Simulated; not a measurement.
**C6ClF5: one molecule under many settings**

Aim: run C6ClF5 under a spread of inputs, and see what each costs and gives.

The runs use an electronic-structure code, Gaussian basis; the settings change from run to run.

**1. The relaxed structure**

The geometry comes from an earlier relaxation with PBE0-D4 in a triple-zeta def2 set; it is a stationary point, not always the lowest conformer.

SMILES `Fc1c(F)c(F)c(Cl)c(F)c1F`, 12 atoms, charge 0, spin multiplicity 1.

Atoms are counted from 1 here; the program's logs count them from 0.

Bond lengths: F1–C2 1.321 Å, C2–C3 1.385 Å, C2–C11 1.385 Å, C3–F4 1.323 Å, C3–C5 1.384 Å, C5–F6 1.321 Å, C5–C7 1.388 Å, C7–Cl8 1.704 Å, C7–C9 1.388 Å, C9–F10 1.321 Å, C9–C11 1.384 Å, C11–F12 1.323 Å. Angles: F1–C2–C3 120.0°, F1–C2–C11 120.0°, C3–C2–C11 119.9°, C2–C3–F4 119.9°, C2–C3–C5 119.9°, F4–C3–C5 120.2°, C3–C5–F6 118.9°, C3–C5–C7 120.7°, F6–C5–C7 120.4°, C5–C7–Cl8 120.6°, C5–C7–C9 118.9°, Cl8–C7–C9 120.6°, C7–C9–F10 120.4°, C7–C9–C11 120.7°, F10–C9–C11 118.9°, C2–C11–C9 119.9°, C2–C11–F12 119.9°, C9–C11–F12 120.2°.

Geometry (Å):

| atom | x (Å) | y (Å) | z (Å) |
| --- | --- | --- | --- |
| F1 | -0.36803 | -1.94836 | -1.88705 |
| C2 | -0.18733 | -1.01032 | -0.97501 |
| C3 | -0.91905 | 0.16427 | -1.03441 |
| F4 | -1.79870 | 0.34545 | -2.00521 |
| C5 | -0.72696 | 1.14538 | -0.07662 |
| F6 | -1.43508 | 2.25830 | -0.15149 |
| C7 | 0.19353 | 0.96679 | 0.94729 |
| Cl8 | 0.42660 | 2.17670 | 2.12367 |
| C9 | 0.92079 | -0.21487 | 0.99594 |
| F10 | 1.80454 | -0.41607 | 1.95727 |
| C11 | 0.73404 | -1.20038 | 0.04163 |
| F12 | 1.43254 | -2.32198 | 0.09808 |

**2. HSE06/def2-SVPD**

This run has charge +1, multiplicity 2, density fitting with def2-universal-jkfit, a point charge of -1.00 e beside it.

The input, in.yaml:

```yaml
crystal:
  periodic: [false, false, false]
  atoms:
    - {symbol: F, position_ang: [-0.368029, -1.948363, -1.887050]}
    - {symbol: C, position_ang: [-0.187330, -1.010321, -0.975011]}
    - {symbol: C, position_ang: [-0.919051, 0.164274, -1.034409]}
    - {symbol: F, position_ang: [-1.798699, 0.345451, -2.005210]}
    - {symbol: C, position_ang: [-0.726959, 1.145375, -0.076618]}
    - {symbol: F, position_ang: [-1.435081, 2.258296, -0.151486]}
    - {symbol: C, position_ang: [0.193530, 0.966788, 0.947294]}
    - {symbol: Cl, position_ang: [0.426603, 2.176702, 2.123671]}
    - {symbol: C, position_ang: [0.920791, -0.214870, 0.995944]}
    - {symbol: F, position_ang: [1.804541, -0.416068, 1.957266]}
    - {symbol: C, position_ang: [0.734045, -1.200384, 0.041631]}
    - {symbol: F, position_ang: [1.432536, -2.321983, 0.098076]}
basis:
  gaussian: {orbitals: def2-SVPD, fitting: {mean_field: def2-universal-jkfit}, point_charges: [{charge: -1.00, position_ang: [4.377, 0.015, -0.017]}]}
total_charge: 1
magnetization: {spin_polarized: true, initial_magnetization: 1}
hamiltonian: {xc: {name: HSE06}}
output: {forces: true}
```

The run is started by

```
> dft run in.yaml --threads 4 --pin off --events-out ev --progress --plain --max-ram 63488MiB --backend cpu
```

The program printed, shortened:

```text
Functional definition: HSE06
  name "HSE06"
  cite "Heyd, Scuseria & Ernzerhof, J. Chem. Phys. 118, 8207 (2003) doi:10.1063/1.1564060"
  cite "Krukau, Vydrov, Izmaylov & Scuseria, J. Chem. Phys. 125, 224106 (2006) doi:10.1063/1.2404663"
  cite "Heyd & Scuseria, J. Chem. Phys. 120, 7274 (2004) doi:10.1063/1.1668634"
  cite "Ernzerhof & Perdew, J. Chem. Phys. 109, 3313 (1998) doi:10.1063/1.476928"
  cite "Perdew, Burke & Ernzerhof, Phys. Rev. Lett. 77, 3865 (1996) doi:10.1103/PhysRevLett.77.3865"
  parent pbe
[...]
  # The whole range is PBE's own exchange, as in plane waves. The composition of these papers is wPBEh.
[...]
963 factors; integrals over basis functions are off by at most 1.8e-1 eV
963 factors; integrals over basis functions are off by at most 1.9e-7 eV
[...]
mean field -32278.21609908 eV, -1186.2025626804 hartree, gradient 1.8e-7 eV, S^2 0.763143; 3 other end points of the search recorded, 0 dependent functions left out
[...]
reference -32278.21616819 eV, -1186.2025652204 hartree; 49, 48 occupied and 213, 214 virtual orbitals, 963 factors
Total energy: -32278.21616819 eV, -1186.2025652204 hartree
Atom 0 at    -0.368029    -1.948363    -1.887050 Å, force     0.065356     0.859458     0.711009 eV/Å
Atom 1 at    -0.187330    -1.010321    -0.975011 Å, force     1.151342    -2.539201    -0.466367 eV/Å
Atom 2 at    -0.919051     0.164274    -1.034409 Å, force    -1.786197     1.022560    -1.583882 eV/Å
Atom 3 at    -1.798699     0.345451    -2.005210 Å, force     1.005109    -0.230697     1.104632 eV/Å
Atom 4 at    -0.726959     1.145375    -0.076618 Å, force    -0.275571     1.590129     0.763411 eV/Å
Atom 5 at    -1.435081     2.258296    -0.151486 Å, force     0.322835    -0.572576     0.003004 eV/Å
Atom 6 at     0.193530     0.966788     0.947294 Å, force    -1.146698     2.662789     0.408608 eV/Å
Atom 7 at     0.426603     2.176702     2.123671 Å, force    -0.018484    -0.581622    -0.509522 eV/Å
Atom 8 at     0.920791    -0.214870     0.995944 Å, force     3.267983    -1.190455     2.475941 eV/Å
Atom 9 at     1.804541    -0.416068     1.957266 Å, force    -1.672732     0.397459    -1.757684 eV/Å
Atom 10 at     0.734045    -1.200384     0.041631 Å, force     0.721770    -2.580871    -1.301955 eV/Å
Atom 11 at     1.432536    -2.321983     0.098076 Å, force    -0.746581     1.191807     0.010995 eV/Å
Dipole moment:     0.477851     0.028329     0.223152 e Å
```

Run time: 66 s. Hardware: 4 threads of AMD EPYC 7R13, shared host; peak memory 2 GiB.

Largest force 4.269 eV/Å, ⟨S²⟩ 0.763.

**3. LC-wPBE/def2-TZVP**

Options: atoms shaken by 0.15 Å.

The input, in.yaml:

```yaml
crystal:
  periodic: [false, false, false]
  atoms:
    - {symbol: F, position_ang: [0.015532, -1.940501, -2.055272]}
    - {symbol: C, position_ang: [0.022274, -1.216122, -0.784690]}
    - {symbol: C, position_ang: [-0.934477, 0.068503, -0.943339]}
    - {symbol: F, position_ang: [-1.903418, 0.321079, -1.867351]}
    - {symbol: C, position_ang: [-0.875785, 1.305007, 0.062242]}
    - {symbol: F, position_ang: [-1.452096, 2.266139, -0.090033]}
    - {symbol: C, position_ang: [0.127644, 0.733305, 1.022679]}
    - {symbol: Cl, position_ang: [0.470514, 2.133892, 2.498769]}
    - {symbol: C, position_ang: [0.751142, -0.125610, 1.037769]}
    - {symbol: F, position_ang: [2.134193, -0.533017, 1.887004]}
    - {symbol: C, position_ang: [0.764691, -1.081871, 0.119420]}
    - {symbol: F, position_ang: [1.405069, -2.347865, 0.382932]}
basis:
  gaussian: {orbitals: def2-TZVP}
hamiltonian: {xc: {name: LC-wPBE}}
output: {forces: true}
```

The run is started by

```
> dft run in.yaml --threads 4 --pin off --events-out ev --progress --plain --max-ram 63488MiB --backend cuda --devices 0, --max-vram 37GiB
```

The program printed, shortened:

```text
Functional definition: LC-wPBE
  name "LC-wPBE"
  cite "Vydrov & Scuseria, J. Chem. Phys. 125, 234109 (2006) doi:10.1063/1.2409292"
  cite "Heyd & Scuseria, J. Chem. Phys. 120, 7274 (2004) doi:10.1063/1.1668634"
  cite "Ernzerhof & Perdew, J. Chem. Phys. 109, 3313 (1998) doi:10.1063/1.476928"
  cite "Perdew, Burke & Ernzerhof, Phys. Rev. Lett. 77, 3865 (1996) doi:10.1103/PhysRevLett.77.3865"
  parent pbe
[...]
2116 factors; their error is unknown
523 factors; integrals over basis functions are off by at most 3.7e-5 eV
[...]
mean field -32307.41241038 eV, -1187.2755073307 hartree, gradient 8.1e-5 eV, S^2 0.000000; 0 other end points of the search recorded, 0 dependent functions left out
[...]
reference -32307.41241038 eV, -1187.2755073309 hartree; 49, 49 occupied and 329, 329 virtual orbitals, 2116 factors
Total energy: -32307.41241038 eV, -1187.2755073309 hartree
[...]
Atom 2 at    -0.934477     0.068503    -0.943339 Å, force    -0.087121     3.957417     3.136369 eV/Å
Atom 3 at    -1.903418     0.321079    -1.867351 Å, force     1.513601    -1.439318     0.294300 eV/Å
Atom 4 at    -0.875785     1.305007     0.062242 Å, force     9.151781   -20.855590    -1.970003 eV/Å
Atom 5 at    -1.452096     2.266139    -0.090033 Å, force    -6.512708    11.589929    -0.677518 eV/Å
Atom 6 at     0.127644     0.733305     1.022679 Å, force   -20.035309    33.595010     2.939913 eV/Å
Atom 7 at     0.470514     2.133892     2.498769 Å, force    -0.480081    -2.355853    -2.374680 eV/Å
Atom 8 at     0.751142    -0.125610     1.037769 Å, force    23.790354   -25.847831     4.481529 eV/Å
Atom 9 at     2.134193    -0.533017     1.887004 Å, force    -4.339621     2.015100    -1.647995 eV/Å
Atom 10 at     0.764691    -1.081871     0.119420 Å, force     9.305644    -7.989714     8.027279 eV/Å
Atom 11 at     1.405069    -2.347865     0.382932 Å, force     0.058132     2.439232    -0.258055 eV/Å
Dipole moment:    -0.455346     0.442182    -0.123033 e Å
```

Run time: 2.6 s. Hardware: 1 × H100 (card shared with other runs) with 4 threads of AMD EPYC 7R13, shared host.

Largest force 39.226 eV/Å, dipole 3.11 D.

**4. BLYP/cc-pVTZ-DK**

This run has D4 dispersion.

The input, in.yaml:

```yaml
crystal:
  periodic: [false, false, false]
  atoms:
    - {symbol: F, position_ang: [-0.368029, -1.948363, -1.887050]}
    - {symbol: C, position_ang: [-0.187330, -1.010321, -0.975011]}
    - {symbol: C, position_ang: [-0.919051, 0.164274, -1.034409]}
    - {symbol: F, position_ang: [-1.798699, 0.345451, -2.005210]}
    - {symbol: C, position_ang: [-0.726959, 1.145375, -0.076618]}
    - {symbol: F, position_ang: [-1.435081, 2.258296, -0.151486]}
    - {symbol: C, position_ang: [0.193530, 0.966788, 0.947294]}
    - {symbol: Cl, position_ang: [0.426603, 2.176702, 2.123671]}
    - {symbol: C, position_ang: [0.920791, -0.214870, 0.995944]}
    - {symbol: F, position_ang: [1.804541, -0.416068, 1.957266]}
    - {symbol: C, position_ang: [0.734045, -1.200384, 0.041631]}
    - {symbol: F, position_ang: [1.432536, -2.321983, 0.098076]}
basis:
  gaussian: {orbitals: cc-pVTZ-DK}
hamiltonian: {xc: {name: BLYP}, dispersion: d4}
output: {forces: true}
```

Same command.

The program printed, shortened:

```text
Functional definition: BLYP
  name "BLYP"
  cite "Becke, Phys. Rev. A 38, 3098 (1988) doi:10.1103/PhysRevA.38.3098"
  cite "Lee, Yang & Parr, Phys. Rev. B 37, 785 (1988) doi:10.1103/PhysRevB.37.785"
[...]
1998 factors; their error is unknown
[...]
mean field -32385.29345636 eV, -1190.1375829807 hartree, gradient 2.5e-5 eV, S^2 0.000000; 0 other end points of the search recorded, 0 dependent functions left out
[...]
reference -32385.29378501 eV, -1190.1375950586 hartree; 49, 49 occupied and 315, 315 virtual orbitals, 1998 factors
Total energy: -32386.23793616 eV, -1190.1722919734 hartree
Relativity: scalar
Atom 0 at    -0.368029    -1.948363    -1.887050 Å, force    -0.168407    -0.874231    -0.849998 eV/Å
Atom 1 at    -0.187330    -1.010321    -0.975011 Å, force     0.070724     0.367142     0.356965 eV/Å
Atom 2 at    -0.919051     0.164274    -1.034409 Å, force     0.352520    -0.077159     0.385729 eV/Å
Atom 3 at    -1.798699     0.345451    -2.005210 Å, force    -0.807115     0.168392    -0.889182 eV/Å
Atom 4 at    -0.726959     1.145375    -0.076618 Å, force     0.283627    -0.414043     0.053163 eV/Å
Atom 5 at    -1.435081     2.258296    -0.151486 Å, force    -0.656650     1.025131    -0.074462 eV/Å
Atom 6 at     0.193530     0.966788     0.947294 Å, force    -0.041012    -0.212900    -0.206999 eV/Å
Atom 7 at     0.426603     2.176702     2.123671 Å, force     0.132343     0.687014     0.667971 eV/Å
Atom 8 at     0.920791    -0.214870     0.995944 Å, force    -0.343429     0.103600    -0.355001 eV/Å
Atom 9 at     1.804541    -0.416068     1.957266 Å, force     0.817222    -0.191573     0.884915 eV/Å
Atom 10 at     0.734045    -1.200384     0.041631 Å, force    -0.281433     0.446185    -0.026932 eV/Å
Atom 11 at     1.432536    -2.321983     0.098076 Å, force     0.641610    -1.027558     0.053832 eV/Å
Dipole moment:     0.004311     0.022379     0.021759 e Å
```

Run time: 2.5 s. Hardware: 1 × H100 (card shared with other runs) with 4 threads of AMD EPYC 7R13, shared host.

Largest force 1.231 eV/Å, dipole 0.15 D.

**5. PBE0-DH/cc-pVTZ-DK**

Edit in.yaml of step 4 so:

```diff
@@ -17,3 +17,2 @@
   gaussian: {orbitals: cc-pVTZ-DK}
-hamiltonian: {xc: {name: BLYP}, dispersion: d4}
-output: {forces: true}
+hamiltonian: {xc: {name: PBE0-DH}}
```

Launched as before.

The program printed, shortened:

```text
Functional definition: PBE0-DH
  name "PBE0-DH"
  cite "Brémond & Adamo, J. Chem. Phys. 135, 024106 (2011) doi:10.1063/1.3604569"
  cite "Perdew, Burke & Ernzerhof, Phys. Rev. Lett. 77, 3865 (1996) doi:10.1103/PhysRevLett.77.3865"
[...]
2270 factors; integrals over basis functions are off by at most 9.9e-4 eV
[...]
mean field -32353.29145883 eV, -1188.9615312635 hartree, gradient 4.8e-6 eV, S^2 0.000000; 0 other end points of the search recorded, 0 dependent functions left out
16 core orbitals not correlated: weight in the atoms' cores, before any rotation towards them, 1.000 or more for the frozen orbitals, at most 0.000 for the correlated occupied ones
reference -32353.29147336 eV, -1188.9615317974 hartree; 33, 33 occupied and 315, 315 virtual orbitals, 2270 factors
second order -76.78847960 eV of doubles, -0.00000000 eV of singles
Total energy: -32362.89003331 eV, -1189.3142723694 hartree
Relativity: scalar
```

Run time: 2.7 s. Hardware: 1 × H100 (card shared with other runs) with 4 threads of AMD EPYC 7R13, shared host; peak host memory 1.7 GiB.

**6. revPBE/aug-pcseg-2**

Options: D3(BJ) with three-body dispersion, relativity set to none.

Edit in.yaml of step 5 so:

```diff
@@ -16,3 +16,4 @@
 basis:
-  gaussian: {orbitals: cc-pVTZ-DK}
-hamiltonian: {xc: {name: PBE0-DH}}
+  gaussian: {orbitals: aug-pcseg-2}
+hamiltonian: {xc: {name: revPBE}, dispersion: d3bjatm, pseudopotentials: {relativity: none}}
+output: {forces: true}
```

Launched as before.

The program printed, shortened:

```text
Functional definition: revPBE
  name "revPBE"
  cite "Zhang & Yang, Phys. Rev. Lett. 80, 890 (1998) doi:10.1103/PhysRevLett.80.890"
  cite "Perdew, Burke & Ernzerhof, Phys. Rev. Lett. 77, 3865 (1996) doi:10.1103/PhysRevLett.77.3865"
[...]
2506 factors; their error is unknown
[...]
mean field -32327.48754195 eV, -1188.0132548086 hartree, gradient 1.9e-5 eV, S^2 0.000000; 0 other end points of the search recorded, 4 dependent functions left out
[...]
reference -32327.48764365 eV, -1188.0132585458 hartree; 49, 49 occupied and 503, 503 virtual orbitals, 2506 factors
Total energy: -32328.44399638 eV, -1188.0484038605 hartree
Atom 0 at    -0.368029    -1.948363    -1.887050 Å, force    -0.151385    -0.785866    -0.764082 eV/Å
Atom 1 at    -0.187330    -1.010321    -0.975011 Å, force     0.031710     0.164610     0.160047 eV/Å
Atom 2 at    -0.919051     0.164274    -1.034409 Å, force     0.160053    -0.029333     0.179298 eV/Å
Atom 3 at    -1.798699     0.345451    -2.005210 Å, force    -0.726739     0.148305    -0.803058 eV/Å
Atom 4 at    -0.726959     1.145375    -0.076618 Å, force     0.132895    -0.170120     0.042359 eV/Å
Atom 5 at    -1.435081     2.258296    -0.151486 Å, force    -0.594711     0.921668    -0.072382 eV/Å
Atom 6 at     0.193530     0.966788     0.947294 Å, force     0.024109     0.125156     0.121687 eV/Å
Atom 7 at     0.426603     2.176702     2.123671 Å, force     0.088427     0.459040     0.446316 eV/Å
Atom 8 at     0.920791    -0.214870     0.995944 Å, force    -0.152977     0.065870    -0.143719 eV/Å
Atom 9 at     1.804541    -0.416068     1.957266 Å, force     0.737888    -0.178412     0.795037 eV/Å
Atom 10 at     0.734045    -1.200384     0.041631 Å, force    -0.125882     0.206717    -0.006831 eV/Å
Atom 11 at     1.432536    -2.321983     0.098076 Å, force     0.576612    -0.927636     0.045329 eV/Å
Dipole moment:     0.005114     0.026547     0.025811 e Å
```

It took 5.5 s on 1 × H100 (card shared with other runs) with 4 threads of AMD EPYC 7R13, shared host; peak host memory 1.5 GiB.

Largest force 1.106 eV/Å, dipole 0.18 D.

**7. B2GP-PLYP/ANO-RCC-VTZP**

Options: multiplicity 3, coordinates scaled by 0.96, a point charge of -1.00 e beside it.

The input, in.yaml:

```yaml
crystal:
  periodic: [false, false, false]
  atoms:
    - {symbol: F, position_ang: [-0.353307, -1.870428, -1.811568]}
    - {symbol: C, position_ang: [-0.179837, -0.969908, -0.936010]}
    - {symbol: C, position_ang: [-0.882289, 0.157703, -0.993033]}
    - {symbol: F, position_ang: [-1.726751, 0.331633, -1.925002]}
    - {symbol: C, position_ang: [-0.697880, 1.099560, -0.073553]}
    - {symbol: F, position_ang: [-1.377677, 2.167964, -0.145426]}
    - {symbol: C, position_ang: [0.185789, 0.928116, 0.909403]}
    - {symbol: Cl, position_ang: [0.409538, 2.089634, 2.038724]}
    - {symbol: C, position_ang: [0.883960, -0.206275, 0.956106]}
    - {symbol: F, position_ang: [1.732360, -0.399425, 1.878975]}
    - {symbol: C, position_ang: [0.704683, -1.152368, 0.039966]}
    - {symbol: F, position_ang: [1.375234, -2.229103, 0.094153]}
basis:
  gaussian: {orbitals: ANO-RCC-VTZP, point_charges: [{charge: -1.00, position_ang: [5.809, 0.356, -0.098]}]}
magnetization: {spin_polarized: true, initial_magnetization: 2}
hamiltonian: {xc: {name: B2GP-PLYP}}
```

Launched as before.

The program printed, shortened:

```text
Functional definition: B2GP-PLYP
  name "B2GP-PLYP"
  cite "Karton, Tarnopolsky, Lamère, Schatz & Martin, J. Phys. Chem. A 112, 12868 (2008) doi:10.1021/jp801805p"
  cite "Becke, Phys. Rev. A 38, 3098 (1988) doi:10.1103/PhysRevA.38.3098"
  cite "Lee, Yang & Parr, Phys. Rev. B 37, 785 (1988) doi:10.1103/PhysRevB.37.785"
[...]
2245 factors; integrals over basis functions are off by at most 9.1e-4 eV
[...]
mean field -32337.74990521 eV, -1188.3903897022 hartree, gradient 6.3e-6 eV, S^2 2.118964; 4 other end points of the search recorded, 0 dependent functions left out
16 core orbitals not correlated: weight in the atoms' cores, before any rotation towards them, 1.000 or more for the frozen orbitals, at most 0.000 for the correlated occupied ones
reference -32337.75007414 eV, -1188.3903959105 hartree; 34, 32 occupied and 314, 316 virtual orbitals, 2245 factors
second order -70.55839365 eV of doubles, -0.00000000 eV of singles
Total energy: -32363.15109586 eV, -1189.3238662411 hartree
Relativity: scalar
```

It took 10 s on 1 × H100 (card shared with other runs) with 4 threads of AMD EPYC 7R13, shared host; peak host memory 2.2 GiB.

⟨S²⟩ 2.119. The spin excess of 0.12 shows a contaminated determinant.

**8. BLYP/aug-pcseg-2**

Options: finite nuclei, a point charge of 2.00 e beside it.

The input, in.yaml:

```yaml
crystal:
  periodic: [false, false, false]
  atoms:
    - {symbol: F, position_ang: [-0.368029, -1.948363, -1.887050]}
    - {symbol: C, position_ang: [-0.187330, -1.010321, -0.975011]}
    - {symbol: C, position_ang: [-0.919051, 0.164274, -1.034409]}
    - {symbol: F, position_ang: [-1.798699, 0.345451, -2.005210]}
    - {symbol: C, position_ang: [-0.726959, 1.145375, -0.076618]}
    - {symbol: F, position_ang: [-1.435081, 2.258296, -0.151486]}
    - {symbol: C, position_ang: [0.193530, 0.966788, 0.947294]}
    - {symbol: Cl, position_ang: [0.426603, 2.176702, 2.123671]}
    - {symbol: C, position_ang: [0.920791, -0.214870, 0.995944]}
    - {symbol: F, position_ang: [1.804541, -0.416068, 1.957266]}
    - {symbol: C, position_ang: [0.734045, -1.200384, 0.041631]}
    - {symbol: F, position_ang: [1.432536, -2.321983, 0.098076]}
basis:
  gaussian: {orbitals: aug-pcseg-2, nuclear_model: gaussian, point_charges: [{charge: 2.00, position_ang: [4.975, -0.755, -0.977]}]}
hamiltonian: {xc: {name: BLYP}}
```

The command is unchanged.

The program printed, shortened:

```text
Functional definition: BLYP
  name "BLYP"
  cite "Becke, Phys. Rev. A 38, 3098 (1988) doi:10.1103/PhysRevA.38.3098"
  cite "Lee, Yang & Parr, Phys. Rev. B 37, 785 (1988) doi:10.1103/PhysRevB.37.785"
[...]
2506 factors; their error is unknown
[...]
a density is far from that of the atoms, so the factors are made again for it
4125 factors; integrals over basis functions are off by at most 6.2e-4 eV
[...]
mean field -32337.56227904 eV, -1188.3834945677 hartree, gradient 5.7e-6 eV, S^2 0.000000; 0 other end points of the search recorded, 4 dependent functions left out
reference -32337.56309289 eV, -1188.3835244760 hartree; 49, 49 occupied and 503, 503 virtual orbitals, 4125 factors
Total energy: -32337.56309289 eV, -1188.3835244760 hartree
```

It took 12 s on 1 × H100 (card shared with other runs) with 4 threads of AMD EPYC 7R13, shared host; peak host memory 1.7 GiB.

[end of part 1 of 2]
